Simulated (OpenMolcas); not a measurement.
# Re⁶⁺ among point charges: CASSCF and CASPT2 levels and susceptibility

Aim: the splitting of the states of Re⁶⁺ in the field of 4 point charges, its lowest levels with spin-orbit coupling and its magnetic susceptibility.

Method: state-averaged CASSCF and CASPT2, spin-orbit coupling by RASSI with atomic mean-field integrals. Code: OpenMolcas 26.06.

**1. The system**

```
Species                           : Re⁶⁺ (rhenium, Z = 75, 69 electrons)
Basis                             : ANO-RCC-VTZP [8s7p5d3f2g1h], 104 functions
Scalar Hamiltonian                : DKH2, point nucleus
Inactive shells                   : 1s 2s 2p 3s 3p 3d 4s 4p 4d 4f 5s 5p
Active space                      : 1 electron in 5 orbitals (5d)
Some configurations of this space : 5d
Orbitals                          : optimised for each spin and parity, averaged over all roots
```

The outer shells:

5d
```
5d [↑ ][  ][  ][  ][  ]
```

The ion sits among 4 point charges of -2 e arranged as a tetrahedron (Td), 1.83 Å from the ion.

The work runs as a chain of OpenMolcas steps in one folder; each step below is one input file. Labels, J, g values, rates, χT and fits are worked out afterwards by a script from the matrices that RASSI stores.

**2. GATEWAY and SEWARD: basis and integrals**

File a.inp:

```
&GATEWAY
Coord
1

Re 0.0 0.0 0.0
Basis=ANO-RCC-VTZP
Group=NoSym
NoMove
AngMom=0.0 0.0 0.0
AMFI
XField
4 Angstrom 0
1.056551 1.056551 1.056551 -2.000000
1.056551 -1.056551 -1.056551 -2.000000
-1.056551 1.056551 -1.056551 -2.000000
-1.056551 -1.056551 1.056551 -2.000000
&SEWARD
```

The run is started by

```bash
$ OMP_NUM_THREADS=1 MOLCAS_MEM=1689 MOLCAS_PROJECT=a pymolcas a.inp > a.log
```

The log of the run:

```text
Basis set label: RE.ANO-RCC...8S7P5D3F2G1H.

      Electronic valence basis set:
      ------------------
      Associated Effective Charge  75.000000 au
      Associated Actual Charge     75.000000 au
      Nuclear Model: Point charge

      Shell  nPrim  nBasis  Cartesian Spherical Contaminant
         s      24       8        X
         p      21       7        X
         d      15       5                 X
         f      11       3                 X
         g       4       2                 X
         h       2       1                 X
                  Relativistic Douglas-Kroll-Hess integrals:
                    - DKH order of Hamiltonian: 2
                    - DKH order of Properties : 0
                  Atomic mean-field integrals
```

**3. CASSCF: doublets, 5 roots**

File a.inp:

```
&RASSCF
FileOrb=start.orb
Symmetry=1
Spin=2
nActEl=1 0 0
Inactive=34
Ras2=5
CIRoot=5 5 1
SDav=5
CIMx=300
Iter=120 100
PrWF=0.3
OrbListing=Nothing
MaxOrb=0
>>> COPY $Project.JobIph JOB001
```

The run is started by

```bash
$ OMP_NUM_THREADS=1 MOLCAS_MEM=1689 MOLCAS_PROJECT=a pymolcas a.inp > a.log
```

start.orb holds the contracted functions of the basis, ordered by shell, or the orbitals of the step before.

The log of the run, cut to the lines that bear on the results:

```text
[...]
      Number of active orbitals                  5
[...]
      Spin quantum number                      0.5
[...]
      Active orbitals                            5
[...]
      Number of CSFs                             5
      Number of root(s) required                 5
[...]
      Convergence after  9 iterations
[...]
      Natural orbitals and occupation numbers for root  1
      sym 1:   1.000000   0.000000  -0.000000   0.000000   0.000000
      Natural orbitals and occupation numbers for root  2
      sym 1:   0.000000  -0.000000   1.000000   0.000000   0.000000
      Natural orbitals and occupation numbers for root  3
      sym 1:   1.000000   0.000000   0.000000   0.000000   0.000000
::    RASSCF root number  1 Total energy: -16682.88015329
::    RASSCF root number  2 Total energy: -16682.88015329
::    RASSCF root number  3 Total energy: -16682.85640267
::    RASSCF root number  4 Total energy: -16682.85640267
::    RASSCF root number  5 Total energy: -16682.85640267
```

**4. RASSI: spin-orbit coupling between the states**

File a.inp:

```
&RASSI
NrOfJobIphs=1 5
1 2 3 4 5
IphNames
JOB001
EJob
SpinOrbit
DIPRint=1.0
SOCoupling=1000.0
Subsets=2
Property=9
'ANGMOM' 1 'ANGMOM' 2 'ANGMOM' 3 'MLTPL  1' 1 'MLTPL  1' 2 'MLTPL  1' 3
'AMFI' 1 'AMFI' 2 'AMFI' 3
SOProperty=3
'ANGMOM' 1 'ANGMOM' 2 'ANGMOM' 3
```

The run is started by

```bash
$ OMP_NUM_THREADS=1 MOLCAS_MEM=1689 MOLCAS_PROJECT=a pymolcas a.inp > a.log
```

The log of the run, cut to the lines that bear on the results:

```text
SPIN-FREE ENERGIES:
  (Shifted by EMIN (a.u.) =     -16682.8801532917)
 SF State       Relative EMIN(au)   Rel lowest level(eV)    D:o, cm**(-1)      L_eff
     1             0.0000000000        0.0000000000              0.0000         2.0
     2             0.0000000000        0.0000000000              0.0000         2.0
     3             0.0237506201        0.6462872977           5212.6586         2.0
     4             0.0237506201        0.6462872977           5212.6586         2.0
     5             0.0237506201        0.6462872977           5212.6586         2.0
     Dipole printing threshold changed to   1.00000000E+00
[...]
Eigenvalues of complex Hamiltonian:
   -----------------------------------
  (Shifted by EMIN (a.u.) =     -16682.8801532917)
 SO State       Relative EMIN(au)   Rel lowest level(eV)    D:o, cm**(-1)     J-value
     1            -0.0184625987        0.0000000000              0.0000         1.4
     2            -0.0184625987        0.0000000000              0.0000         1.2
     3            -0.0184625987        0.0000000000              0.0000         1.2
     4            -0.0184625987        0.0000000000              0.0000         1.0
     5             0.0324013353        1.3840781543          11163.3432         1.9
     6             0.0324013353        1.3840781543          11163.3432         1.9
     7             0.0324013353        1.3840781543          11163.3432         1.9
     8             0.0324013353        1.3840781543          11163.3432         1.9
     9             0.0433743872        1.6826701079          13571.6497         2.0
    10             0.0433743872        1.6826701079          13571.6497         2.0
Weights of the five most important spin-orbit-free states for each spin-orbit state.
[...]
```

These steps took 5.6 s in all on 1 thread of Arm Neoverse V2, shared host.

States without spin-orbit coupling:

| state | degeneracy | E (cm-1) | free-ion L (%) |
| --- | --- | --- | --- |
| 2E | 2 | 0 | D (100) |
| 2T2 | 3 | 5213 | D (100) |

With spin-orbit coupling:

| E (cm-1) | Degeneracy | Label | 2S+1 | g |
| --- | --- | --- | --- | --- |
| 0.0 | 4 | Γ8 | 2 |  |
| 11163 | 4 | Γ8 | 2 |  |
| 13572 | 2 | Γ7 | 2 | 1.99 1.99 1.99 |

Principal g values are given for doublets only; a zero marks a field direction without first-order Zeeman splitting.

Powder χT (cm³ K/mol): 0.24 at 2 K, 0.24 at 5 K, 0.24 at 10 K, 0.24 at 20 K, 0.24 at 50 K, 0.24 at 100 K, 0.24 at 150 K, 0.24 at 200 K, 0.24 at 250 K, 0.24 at 300 K.

A ligand-field fit to the states below 45000 cm-1 gives 10Dq = -5213 cm-1, the gap between the two states.

**5. CASPT2: IPEA 0.25, imaginary shift 0.1 (closed shells correlated: 4f 5s 5p)**

File a.inp:

```
>>> COPY JOB001 $Project.JobIph
&CASPT2
Multistate=5 1 2 3 4 5
NoMult
Frozen=23
IPEA=0.25
Imaginary=0.1
MaxIter=60
WThr=0.0 0.3 0.05
PrWF=0.5
NoMix
```

The log of the run:

```text
Orbital specifications:
      -----------------------

      Symmetry species                           1
                                                 a
      Frozen orbitals                           23
      Inactive orbitals                         11
      Active orbitals                            5
      Secondary orbitals                        65
      Deleted orbitals                           0
      Number of basis functions                104
Type of calculation                        SS-CASPT2
      Fock operator                              state-specific
      IPEA shift                                 0.25
      Real shift                                 0.00
      Imaginary shift                            0.10
      The input orbitals will be transformed to quasi-canonical
Reference energy:      -16682.8801532917
      E2 (Non-variational):      -1.0223229484
      Shift correction:          -0.0000865558
      E2 (Variational):          -1.0224095042
      Total energy:          -16683.9025627959
      Residual norm:              0.0000001165
      Reference weight:           0.92815
      Contributions to the CASPT2 correlation energy
      Active & Virtual Only:         -0.0000000001
      One Inactive Excited:          -0.0653108295
      Two Inactive Excited:          -0.9570121188
Reference energy:      -16682.8801532917
      E2 (Non-variational):      -1.0222985768
      Shift correction:          -0.0000865167
      E2 (Variational):          -1.0223850935
      Total energy:          -16683.9025383852
      Residual norm:              0.0000001134
      Reference weight:           0.92816
      Contributions to the CASPT2 correlation energy
      Active & Virtual Only:         -0.0000000001
      One Inactive Excited:          -0.0652852028
      Two Inactive Excited:          -0.9570133739
::    CASPT2 Root  1     Total energy: -16683.90256280
::    CASPT2 Root  2     Total energy: -16683.90253839
::    CASPT2 Root  3     Total energy: -16683.87988484
::    CASPT2 Root  4     Total energy: -16683.87988486
::    CASPT2 Root  5     Total energy: -16683.87938988
```

This run: 6.4 s of run time, 1 thread of Arm Neoverse V2, shared host.

SS-CASPT2: lowest energy less the reference's lowest, -1.0224 hartree; reference weights 0.928.

States without spin-orbit coupling:

| state | degeneracy | E (cm-1) | free-ion L (%) |
| --- | --- | --- | --- |
| 2E | 2 | 0 | D (100) |
| 2T2 | 3 | 5011 | D (100) |

With spin-orbit coupling:

```tsv
E (cm-1)	Degeneracy	Label	2S+1	g
0	4	Γ8	2	
11110	4	Γ8	2	
13440	2	Γ7	2	1.99 1.99 1.99
```

Powder χT (cm³ K/mol): 0.24 at 2 K, 0.24 at 5 K, 0.24 at 10 K, 0.24 at 20 K, 0.24 at 50 K, 0.24 at 100 K, 0.24 at 150 K, 0.24 at 200 K, 0.25 at 250 K, 0.25 at 300 K.

A ligand-field fit to the states below 45000 cm-1 gives 10Dq = -5011 cm-1, the gap between the two states.

**6. The methods side by side**

A. CASSCF
B. SS-CASPT2, IPEA 0.25, imaginary shift 0.1 (closed shells correlated: 4f 5s 5p)

| method | ground state | first state of that spin (cm-1) | first gap with spin-orbit (cm-1) | χT at 300 K |
| --- | --- | --- | --- | --- |
| A | 2E | 2T2 5213 | 11163.3 | 0.24 |
| B | 2E | 2T2 5011 | 11109.7 | 0.25 |

**7. Summary of results**

| quantity | value |
| --- | --- |
| method | SS-CASPT2, IPEA 0.25, imaginary shift 0.1 (closed shells correlated: 4f 5s 5p) |
| spin-free ground state | 2E, 2-fold in its orbital part |
| first state of the same spin within the active space | 2T2 at 5010 cm⁻¹ |
| lowest level | 4-fold Γ8 |
| next level | 11109.7 cm⁻¹ |
| χT at 300 K | 0.25 cm³ K/mol |
| effective moment at 300 K | 1.41 μB |

Cost by method:

| method | time of its own steps | time with the reference |
| --- | --- | --- |
| A. CASSCF | 5.6 s | 5.6 s |
| B. SS-CASPT2, IPEA 0.25, imaginary shift 0.1, +4f 5s 5p | 6.4 s | 12 s |

Times are of one thread on a shared host.

In words: The spin-free ground state (2E) comes to 100 % from free-ion D terms and keeps the highest spin of the shell. χT at 300 K is 0.25, against 0.38 cm³ K/mol for the spin alone, so orbital moment lowers it. A ligand-field fit to the states below 45000 cm-1 gives 10Dq = -5011 cm-1, the gap between the two states. CASPT2 does not keep the components of a term degenerate, and the means are used. An orbital doublet at a regular site is open to a Jahn-Teller distortion, which this geometry leaves out. The field of point charges can differ much from that of real complexes. This is an electrostatic model: the charges have no orbitals.
